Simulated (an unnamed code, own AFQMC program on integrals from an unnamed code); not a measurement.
# BGeH₂ (doublet): AFQMC on the coupled-cluster ladder, cc-pVDZ, part 2 of 2

unnamed code, Gaussian basis, and an in-house AFQMC program on its integrals; all values are calculated; cc-pVDZ, frozen cores. Earlier steps stand in the parts before.

**9. CCSDT(Q) on UHF**

The input, in.yaml:

```yaml
crystal:
  periodic: [false, false, false]
  atoms:
    - {symbol: Ge, position_ang: [0.000000, 0.000000, -0.220401]}
    - {symbol: B, position_ang: [0.000000, 0.000000, 1.664781]}
    - {symbol: H, position_ang: [0.000000, 1.313392, -0.986177]}
    - {symbol: H, position_ang: [0.000000, -1.313392, -0.986177]}
basis:
  gaussian: {orbitals: cc-pVDZ}
magnetization: {spin_polarized: true, initial_magnetization: 1}
correlation: {method: ccsdt_q, electrons: outside_noble_gas}
```

Launch:

```
$ dft run in.yaml --threads 1 --pin off --events-out ev --progress --plain --max-ram 1382MiB
```

Output, shortened:

```text
Functional definition: HF
  name "HF"
  cite "Fock, Z. Phys. 61, 126 (1930) doi:10.1007/BF01340294"
  parent pbe
[...]
987 factors; integrals over basis functions are off by at most 2.6e-7 eV
[...]
mean field -57171.61104671 eV, -2101.0179536567 hartree, gradient 2.9e-6 eV, S^2 1.227630; 24 other end points of the search recorded, 0 dependent functions left out
determinant -57171.61104671 eV, -2101.0179536567 hartree, with singles and doubles -57176.17189438 eV, -2101.1855617170 hartree
determinant -57171.52889539 eV, -2101.0149346515 hartree, with singles and doubles -57175.88824258 eV, -2101.1751377059 hartree
determinant -57171.41506792 eV, -2101.0107515692 hartree, with singles and doubles -57175.46502023 eV, -2101.1595845713 hartree
determinant -57171.11620955 eV, -2100.9997687267 hartree, with singles and doubles -57175.96691697 eV, -2101.1780289364 hartree
[...]
determinant -57171.61104671 eV, -2101.0179536567 hartree, with singles and doubles -57176.18866364 eV, -2101.1861779762 hartree
determinant -57171.52889539 eV, -2101.0149346515 hartree, with singles and doubles -57175.95273807 eV, -2101.1775078714 hartree
determinant -57171.11620955 eV, -2100.9997687267 hartree, with singles and doubles -57175.96749507 eV, -2101.1780501810 hartree
15 core orbitals not correlated: weight in the atoms' cores, before any rotation towards them, 0.999 or more for the frozen orbitals, at most 0.001 for the correlated occupied ones
reference -57171.61104671 eV, -2101.0179536567 hartree; 5, 4 occupied and 31, 32 virtual orbitals, 987 factors
second order -3.41343423 eV of doubles, -0.00000000 eV of singles
cycle   1  -4.03700138 eV  change   -6.2e-1 eV  update   9.0e-2
[...]
cycle  25  -4.83432182 eV  change   -3.4e-7 eV  update   2.1e-7
perturbative correction -0.01467293 eV, -0.0005392204 hartree
Total energy: -57176.46004146 eV, -2101.1961509272 hartree
```

Wall time 50 s (1 thread of Arm Neoverse V1, shared host).

From the report: ⟨S²⟩ of the determinant 1.228 (pure doublet: 0.75); correlation -4.8490 eV; T1 0.083; largest double amplitude 0.20.

**10. Phaseless AFQMC, CISD trial on UHF**

It reads the integrals that the CCSD(T) run on this determinant wrote.

Launch:

```
$ afqmc ham --method phaseless --trial cisd --walkers 60 --populations 1 --least-time 40 --time-step 0.005 --steps-per-block 50 --equilibration-blocks 28 --max-blocks 300 --target-error 0.00036 --factor-cut 1e-05 --start spin_pure --seed 4931 --release-times 0.24,0.51,0.99,1.62,2.4 --release-step 0.03 --release-every 4 --taylor-order 6
```

Output:

```text
orbitals 36  electrons 5 4  factors 288 of 546
reference energy -2101.01794943 Eh
CCSD correlation -0.16822400 Eh in 16 cycles, weight of the determinant in the CISD state 0.7865
energy of the start -2101.167266 Eh
 block  time / (1/Eh)  mean weight  energy / Eh
     1     0.250  0.9998  -2101.173259
     2     0.500  0.9999  -2101.179180
     3     0.750  1.0006  -2101.182095
     4     1.000  0.9996  -2101.185811
     5     1.250  0.9996  -2101.191602
     6     1.500  1.0002  -2101.187076
     7     1.750  0.9993  -2101.187277
     8     2.000  0.9997  -2101.190672
     9     2.250  1.0001  -2101.194486
    10     2.500  1.0004  -2101.194155
    17     4.250  0.9991  -2101.197028
    25     6.250  1.0006  -2101.201115
    33     8.250  0.9996  -2101.193692
    41    10.250  0.9999  -2101.191652
    49    12.250  1.0011  -2101.197340
    57    14.250  1.0015  -2101.197186
    65    16.250  1.0003  -2101.193667
    73    18.250  0.9994  -2101.191506
    81    20.250  1.0000  -2101.192964
    89    22.250  0.9987  -2101.199111
    97    24.250  0.9998  -2101.203629
   105    26.250  1.0012  -2101.194773
   113    28.250  1.0011  -2101.203839
   121    30.250  1.0011  -2101.198593
   129    32.250  0.9980  -2101.207132
   137    34.250  1.0018  -2101.200137
   145    36.250  0.9990  -2101.196932
   153    38.250  0.9997  -2101.196835
   161    40.250  1.0005  -2101.190646
   169    42.250  0.9999  -2101.195506
   177    44.250  1.0010  -2101.193715
   185    46.250  1.0004  -2101.197909
   193    48.250  0.9993  -2101.192136
   201    50.250  0.9985  -2101.198565
   209    52.250  1.0000  -2101.194287
   217    54.250  0.9993  -2101.191321
   225    56.250  0.9999  -2101.196077
   233    58.250  1.0012  -2101.195825
   241    60.250  1.0007  -2101.199270
   249    62.250  1.0006  -2101.202284
   257    64.250  0.9984  -2101.199256
   265    66.250  0.9991  -2101.201222
   273    68.250  1.0021  -2101.192532
   281    70.250  1.0025  -2101.192007
   289    72.250  0.9995  -2101.192936
   297    74.250  1.0007  -2101.198067
   305    76.250  0.9989  -2101.195516
   313    78.250  0.9993  -2101.193597
   321    80.250  0.9998  -2101.192401
blocks merged  error / Eh  count
     1  0.000241  300
     2  0.000305  150
     4  0.000381  75
     8  0.000478  37
    16  0.000560  18
    32  0.000668  9
released: time / (1/Eh)  energy / Eh  error  mean overlap
  0.24  -2101.196243  0.000646  0.9966
  0.51  -2101.196224  0.000530  0.9994
  0.99  -2101.196024  0.000482  1.0058
  1.62  -2101.196501  0.000581  1.0033
  2.40  -2101.197379  0.000693  0.9990
energy -2101.195921 +/- 0.000560 Eh
```

Energy -57176.4538 ± 0.0152 eV. Caveats: constraint bias not in the error; error above the target.

**11. Phaseless AFQMC, single-determinant trial on UHF**

It reads the integrals that the CCSD(T) run on this determinant wrote.

Launch:

```
$ afqmc ham --method phaseless --trial hf --walkers 120 --populations 1 --least-time 40 --time-step 0.005 --steps-per-block 20 --equilibration-blocks 112 --max-blocks 600 --target-error 0.00108 --factor-cut 1e-05 --start spin_pure --seed 7120 --taylor-order 6
```

Output:

```text
orbitals 36  electrons 5 4  factors 288 of 546
reference energy -2101.01794943 Eh
CCSD correlation -0.16822400 Eh in 16 cycles, weight of the determinant in the CISD state 0.7865
energy of the start -2101.026006 Eh
 block  time / (1/Eh)  mean weight  energy / Eh
     1     0.100  1.0013  -2101.050336
     2     0.200  0.9998  -2101.069398
     3     0.300  1.0002  -2101.086125
     4     0.400  1.0009  -2101.100993
     5     0.500  1.0020  -2101.109084
     6     0.600  1.0022  -2101.120133
     7     0.700  0.9994  -2101.130187
     8     0.800  0.9987  -2101.134997
     9     0.900  0.9997  -2101.139641
    10     1.000  1.0012  -2101.149153
    18     1.800  1.0015  -2101.181973
    35     3.500  1.0001  -2101.192498
    52     5.200  0.9997  -2101.203045
    69     6.900  0.9987  -2101.181196
    86     8.600  1.0011  -2101.190528
   103    10.300  1.0009  -2101.194295
   120    12.000  0.9998  -2101.212385
   137    13.700  1.0007  -2101.202578
   154    15.400  0.9998  -2101.196719
   171    17.100  0.9999  -2101.186298
   188    18.800  1.0000  -2101.191563
   205    20.500  0.9998  -2101.199444
   222    22.200  0.9997  -2101.193473
   239    23.900  0.9999  -2101.189974
   256    25.600  0.9988  -2101.194557
   273    27.300  0.9997  -2101.178498
   290    29.000  0.9987  -2101.179810
   307    30.700  1.0004  -2101.203228
   324    32.400  1.0013  -2101.210349
   341    34.100  0.9991  -2101.170187
   358    35.800  0.9992  -2101.199902
   375    37.500  0.9996  -2101.166883
   392    39.200  0.9999  -2101.198544
   409    40.900  1.0001  -2101.209684
   426    42.600  1.0010  -2101.211431
   443    44.300  0.9998  -2101.191257
   460    46.000  1.0008  -2101.211077
   477    47.700  1.0005  -2101.211369
   494    49.400  0.9986  -2101.196609
   511    51.100  0.9994  -2101.193243
   528    52.800  1.0009  -2101.171633
   545    54.500  0.9998  -2101.198882
   562    56.200  0.9949  -2101.181985
   579    57.900  0.9983  -2101.183225
   596    59.600  1.0000  -2101.209842
   613    61.300  1.0007  -2101.179966
   630    63.000  0.9983  -2101.179768
   647    64.700  1.0003  -2101.190411
   664    66.400  0.9991  -2101.189787
   681    68.100  0.9993  -2101.195713
   698    69.800  0.9999  -2101.191959
blocks merged  error / Eh  count
     1  0.000497  600
     2  0.000674  300
     4  0.000908  150
     8  0.001191  75
    16  0.001520  37
    32  0.001992  18
    64  0.002426  9
energy -2101.193570 +/- 0.001992 Eh
```

Energy -57176.3898 ± 0.0542 eV. The run doesn't count as converged. Caveats: constraint bias not in the error; error not settled; error above the target. The error still grows with block length (0.0414 to 0.0660 eV), so the bar may be too small.

**12. Free-projection AFQMC, CISD trial on UHF**

It reads the integrals that the CCSD(T) run on this determinant wrote.

Launch:

```
$ afqmc ham --method free --trial cisd --walkers 60 --time-step 0.03 --max-blocks 80 --target-error 0.00036 --factor-cut 1e-05 --seed 9911 --times 0,0.3,0.6,1.2,1.8,2.4,3.6,4.8,6 --taylor-order 8
```

Output:

```text
orbitals 36  electrons 5 4  factors 288 of 546
reference energy -2101.01794943 Eh
CCSD correlation -0.16822400 Eh in 16 cycles, weight of the determinant in the CISD state 0.7865
repeat  energy at the last time / Eh  error
    10  -2101.193950  0.002378
    20  -2101.194854  0.001896
    30  -2101.194103  0.001567
    40  -2101.194977  0.001445
    50  -2101.195178  0.001251
    60  -2101.195392  0.001096
    70  -2101.195379  0.000997
    80  -2101.194739  0.000933
time / (1/Eh)  energy / Eh  error  mean overlap
  0.00  -2101.186009  0.000122  1.2714
  0.30  -2101.189564  0.000173  1.2735
  0.60  -2101.191729  0.000214  1.2736
  1.20  -2101.193653  0.000293  1.2750
  1.80  -2101.194452  0.000343  1.2923
  2.40  -2101.195239  0.000417  1.2906
  3.60  -2101.195764  0.000383  1.2870
  4.80  -2101.195939  0.000679  1.2896
  6.00  -2101.194739  0.000933  1.3396
energy -2101.194739 +/- 0.000933 Eh
```

Energy -57176.4216 ± 0.0254 eV. Caveats: remainder of the start not in the error; start is not spin pure; error above the target.

**13. All levels side by side**

On the UHF determinant, counted from CCSDT(Q) (a yardstick, not exact):

| level | energy (eV) | from CCSDT(Q) (kcal/mol) | statistical error (kcal/mol) |
| --- | --- | --- | --- |
| HF | -57171.6109 | +111.82 |  |
| MP2 | -57175.0243 | +33.11 |  |
| CCSD | -57176.1885 | +6.26 |  |
| CCSD(T) | -57176.3781 | +1.89 |  |
| CCSDT(Q) | -57176.4600 | 0.00 |  |
| Phaseless AFQMC, CISD trial, step 0.005, 60 walkers | -57176.4538 | +0.14 | 0.35 |
| Free-projection AFQMC, CISD trial, step 0.03, 60 walkers | -57176.4216 | +0.89 | 0.59 |

The functionals' totals stand on their own zeros and serve differences with other points: PBE -57211.122 eV; r2SCAN -57220.229 eV; PBE0 -57212.771 eV; B3LYP -57222.326 eV; wB97M-V -57217.139 eV; B2PLYP -57208.553 eV.

**14. Results**

This closing draws on all 2 parts.

```
                                              quantity                  value
                          CCSD(T) on UHF from CCSDT(Q)         +1.89 kcal/mol
      Phaseless AFQMC, CISD trial on UHF from CCSDT(Q)  +0.14 ± 0.35 kcal/mol
Free-projection AFQMC, CISD trial on UHF from CCSDT(Q)  +0.89 ± 0.59 kcal/mol
```

What this shows: On UHF the phaseless walk with the CISD trial lies +0.14 kcal/mol from CCSDT(Q), within three error bars. Free projection has no constraint; at the last time it gives +0.89 ± 0.59 kcal/mol, and from a start that isn't spin pure other spins can mix in. Error bars are statistical and leave out the constraint, the time step and what remains of the start.
